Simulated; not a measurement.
**ScS: response to strain**

ScS is deformed so: equal xy, yz and zx engineering shear strains of +1 %. What stress and forces result, by LAPW, PAW and all-electron datasets made for the crystal?

Computed with an electronic-structure code (DFT PBE, scalar-relativistic, unless a step's input says otherwise).

## (1) The structure to begin with

Symmetry: Fm-3m, No. 225, cubic system. Conventional cell: a = 5.166 Å, b = 5.166 Å, c = 5.166 Å, α = 90.00°, β = 90.00°, γ = 90.00°. Around Sc (site symmetry m-3m) lie 6 S at 2.58 Å. S (site symmetry m-3m) is surrounded by 6 Sc at 2.58 Å.

Structure file:

```
CELL_PARAMETERS angstrom
0.00000 2.58300 2.58300
2.58300 0.00000 2.58300
2.58300 2.58300 0.00000
ATOMIC_POSITIONS crystal
Sc 0.50000 0.50000 0.50000
S 0.00000 0.00000 0.00000
```

Atoms are numbered in the order of the input: Sc1, S2.

## (2) The deformed structure

Space group Fm-3m before, R-3m after.

## (3) Full-potential LAPW

The input, input.yaml:

```yaml
crystal:
  lattice:
    - [0.02583, 2.595915, 2.595915]
    - [2.595915, 0.02583, 2.595915]
    - [2.595915, 2.595915, 0.02583]
  atoms:
    - { symbol: Sc, position: [0.5, 0.5, 0.5] }
    - { symbol: S, position: [0.0, 0.0, 0.0] }
kpoints:
  mp_grid: { grid: [9, 9, 9] }
scf:
  occupations: { method: fermi_dirac, width: 0.01 }
hamiltonian:
  xc: pbe
  pseudopotentials: { kind: all_electron, lapw: { basis_error: 0.0005 } }
output:
  forces: true
  stress: true
  eigenvalues: true
```

The program printed, cut to the lines that bear on the results:

```text
LAPW: plane waves up to 7.927 Å⁻¹, error target 5.0e-4 eV per atom; small_component_spin mean_spin; S in spheres of 1.159 Å, 14 of its electrons in bands, Dirac shells []; Sc in spheres of 1.424 Å, 11 of its electrons in bands, Dirac shells []
[...]
Pseudopotentials: kind: all_electron
Pseudopotential: Sc, LAPW, valence charge 11, Koelling and Harmon's equation, gaussian nucleus
Pseudopotential: S, LAPW, valence charge 14, Koelling and Harmon's equation, gaussian nucleus
Functional definition: PBE
[...]
Crystal: 2 atoms, lattice volume = 34.464 Å³
Basis set: ecut = 239.40599721520573 eV, 289 PW (Γ), exchange–correlation at level 2
Bands: 17, of which v1, the nominal top of the filled ones, is band 13 counted from 1 (12 counted from 0)
Symmetry: 12 space group operations
Space group: R-3m (ITA 166), of the structure as read, at distance tolerance 3.3e-5 Å
k-points: 85 of 729
[...]
SCF iter   1: F=—  HF=-31662.156702 eV  |F-HF|=—  |Δ(HF+E_count)|=         —  Δρ=2.95e-2  dr2=5.20e-1  ethr=2.08e-3  ⟨swp⟩=2.0  Hψ=9989  notcnv=0
[...]
the basis was enlarged: its passes take 269.2 KiB over the memory plan, 1 of 1 planned eigensolver slots
[...]
SCF iter   8: F=-31661.998602 eV  HF=-31661.998602 eV  |F-HF|=1.62e-8  |Δ(HF+E_count)|=   1.88e-7  Δρ=6.58e-6  dr2=1.62e-8  ethr=7.39e-10  ⟨swp⟩=3.0  Hψ=4397  notcnv=0
[...]
SCF converged after 8 iterations
Free energy (F): -31661.998602 eV
[...]
E sigma→0 (E₀):  -31661.998411 eV
Entropy (-TS):   -0.000383 eV (-0.192 meV/atom)
Fermi energy:    13.217139 eV
[...]
--- Forces (eV/Å), atoms counted from 1 ---
  atom   1  Sc    -0.00000000     0.00000000     0.00000000
  atom   2  S     -0.00000000     0.00000000    -0.00000000
[...]
--- Stress (GPa, compression-positive) ---
        3.098597      -0.301272      -0.301272
       -0.301272       3.098597      -0.301272
       -0.301272      -0.301272       3.098597
  P = ⅓ Tr σ = 3.0986 GPa (30.986 kbar)
--- Band table (eV; the first three rows and the last of 85) ---
  k-point 0: bands = ["-193.7911", "-138.5592", "-138.5574", "-138.5574", "-37.0902", "-15.7005", "-15.6967", "-15.6967", "-2.4046", "10.1391", "10.2418", "10.2418", "12.8039", "12.9312", "12.9312", "13.3975", "13.3975"]
[...]
```

Run time: 14 s. Hardware: 1 thread, shared host.

Result: pressure 3.10 GPa; no gap.

## (4) PAW with frozen cores

Changes to input.yaml since step 3:

```diff
@@ -14,3 +14,3 @@
   xc: pbe
-  pseudopotentials: { kind: all_electron, lapw: { basis_error: 0.0005 } }
+  pseudopotentials: { kind: paw }
 output:
@@ -19 +19,2 @@
   eigenvalues: true
+  efg: { contact_densities: true }
```

The program printed, cut to the lines that bear on the results:

```text
[...]
Pseudopotentials: kind: paw
Pseudopotential: Sc, paw, valence charge 11, recommended cutoff 420 eV (normal)
Pseudopotential: S, paw, valence charge 6, recommended cutoff 420 eV (normal)
[... 1 set-up line as earlier in the session ...]
[...]
Crystal: 2 atoms, lattice volume = 34.464 Å³
Basis set: ecut = 420 eV, 659 PW (Γ), exchange–correlation on 50×50×50 points (8 copies of the dense FFT grid, shifted against one another)
Bands: 13, of which v1, the nominal top of the filled ones, is band 9 counted from 1 (8 counted from 0)
[... 2 set-up lines as earlier in the session ...]
k-points: 85 of 729
[...]
SCF iter   1: F=—  HF=-3041.643028 eV  |F-HF|=—  |Δ(HF+E_count)|=         —  Δρ=8.19e-4  dr2=1.49e-4  ethr=1.77e-3  ⟨swp⟩=5.6  Hψ=5889  notcnv=0
[...]
Fermi energy:    12.502509 eV
[...]
--- Forces (eV/Å), atoms counted from 1 ---
  atom   1  Sc     0.00000000     0.00000000     0.00000000
  atom   2  S     -0.00000000    -0.00000000     0.00000000
[...]
--- Stress (GPa, compression-positive) ---
        3.090614      -0.301459      -0.301459
       -0.301459       3.090614      -0.301459
       -0.301459      -0.301459       3.090614
  P = ⅓ Tr σ = 3.0906 GPa (30.906 kbar)
--- PAW observables at the nuclei: V_zz in 10²¹ V/m², potentials from the cell's mean, atoms counted from 1 ---
  atom   1  Sc V_zz =    -0.086623   η = 0.0000   by run symmetry: allowed
            electrostatic potential = -2370.962811 V   contact ρ = 48552.928461 e/Å³
  atom   2  S  V_zz =    +0.253225   η = 0.0000   by run symmetry: allowed
            electrostatic potential = -1636.673759 V   contact ρ = 19763.505332 e/Å³
--- Band table (eV; the first three rows and the last of 85) ---
  k-point 0: bands = ["-37.8026", "-16.4143", "-16.4104", "-16.4104", "-3.1205", "9.4249", "9.5277", "9.5277", "12.0890", "12.2163", "12.2163", "12.6821", "12.6821"]
[...]
```

Wall time 4 s (1 thread, shared host).

This run gives: pressure 3.09 GPa; no gap; Vzz Sc1 -0.09 (η = 0.00), S2 0.25 (η = 0.00) (10²¹ V/m²).

## (5) All-electron PAW on datasets made for the crystal

Changes to input.yaml since step 4:

```diff
@@ -14,3 +14,3 @@
   xc: pbe
-  pseudopotentials: { kind: paw }
+  pseudopotentials: { kind: all_electron, datasets: crystal }
 output:
```

The program printed, cut to the lines that bear on the results:

```text
[...]
band count auto-derived: 15 (N_el = 17.0; filled up to band 9; 13 by the electrons, moments and atoms)
[...]
[... 1 set-up line as earlier in the session ...]
Pseudopotential: Sc, paw, valence charge 11, recommended cutoff 240 eV (normal), Koelling and Harmon's equation, gaussian nucleus
Pseudopotential: S, paw, valence charge 6, recommended cutoff 240 eV (normal), Koelling and Harmon's equation, gaussian nucleus
[... 1 set-up line as earlier in the session ...]
[...]
Crystal: 2 atoms, lattice volume = 34.464 Å³
Basis set: ecut = 240 eV, 289 PW (Γ), exchange–correlation on 40×40×40 points (8 copies of the dense FFT grid, shifted against one another)
Bands: 15, of which v1, the nominal top of the filled ones, is band 9 counted from 1 (8 counted from 0)
[... 2 set-up lines as earlier in the session ...]
k-points: 85 of 729
[...]
--- Forces (eV/Å), atoms counted from 1 ---
  atom   1  Sc     0.00000000    -0.00000000     0.00000000
  atom   2  S     -0.00000000    -0.00000000    -0.00000000
[...]
--- Stress (GPa, compression-positive) ---
        3.098203      -0.301303      -0.301303
       -0.301303       3.098203      -0.301303
       -0.301303      -0.301303       3.098203
  P = ⅓ Tr σ = 3.0982 GPa (30.982 kbar)
--- PAW observables at the nuclei: V_zz in 10²¹ V/m², potentials from the cell's mean, atoms counted from 1 ---
  atom   1  Sc V_zz =    -0.088586   η = 0.0000   by run symmetry: allowed
            electrostatic potential = -2370.952284 V   contact ρ = 48598.723928 e/Å³
  atom   2  S  V_zz =    +0.252211   η = 0.0000   by run symmetry: allowed
            electrostatic potential = -1636.492259 V   contact ρ = 19781.599875 e/Å³
--- Band table (eV; the first three rows and the last of 85) ---
  k-point 0: bands = ["-37.0899", "-15.7003", "-15.6965", "-15.6965", "-2.4046", "10.1390", "10.2417", "10.2417", "12.8040", "12.9312", "12.9312", "13.3976", "13.3976"]
[...]
```

Run time: 8.6 s. Hardware: 1 thread, shared host.

In short: pressure 3.10 GPa; no gap; Vzz Sc1 -0.09 (η = 0.00), S2 0.25 (η = 0.00) (10²¹ V/m²).

## (6) Side by side

Stress (GPa, compression positive):

| method | xx | yy | zz | yz | xz | xy |
| --- | --- | --- | --- | --- | --- | --- |
| LAPW | 3.10 | 3.10 | 3.10 | -0.30 | -0.30 | -0.30 |
| PAW | 3.09 | 3.09 | 3.09 | -0.30 | -0.30 | -0.30 |
| crystal datasets | 3.10 | 3.10 | 3.10 | -0.30 | -0.30 | -0.30 |

```
          method  pressure (GPa)  Vzz Sc1 (10²¹ V/m²)  Vzz S2 (10²¹ V/m²)  SCF cycles, all passes   time
            LAPW            3.10                    –                   –                       8   14 s
             PAW            3.09                -0.09                0.25                       7    4 s
crystal datasets            3.10                -0.09                0.25                       8  8.6 s
```

## (7) Summary of results

| quantity | value |
| --- | --- |
| pressure | LAPW 3.10, PAW 3.09, crystal datasets 3.10 GPa |
| largest shear or deviatoric stress (LAPW) | 0.30 GPa |

What this shows: The largest part of the stress beyond the pressure is 0.30 GPa in size; the atoms are carried along and not relaxed. No run of the undeformed cell stands beside it, so the pressure holds what the given cell had before the change. PAW: stress within 0.01 GPa of LAPW. Crystal datasets: stress within 0.01 GPa of LAPW. 
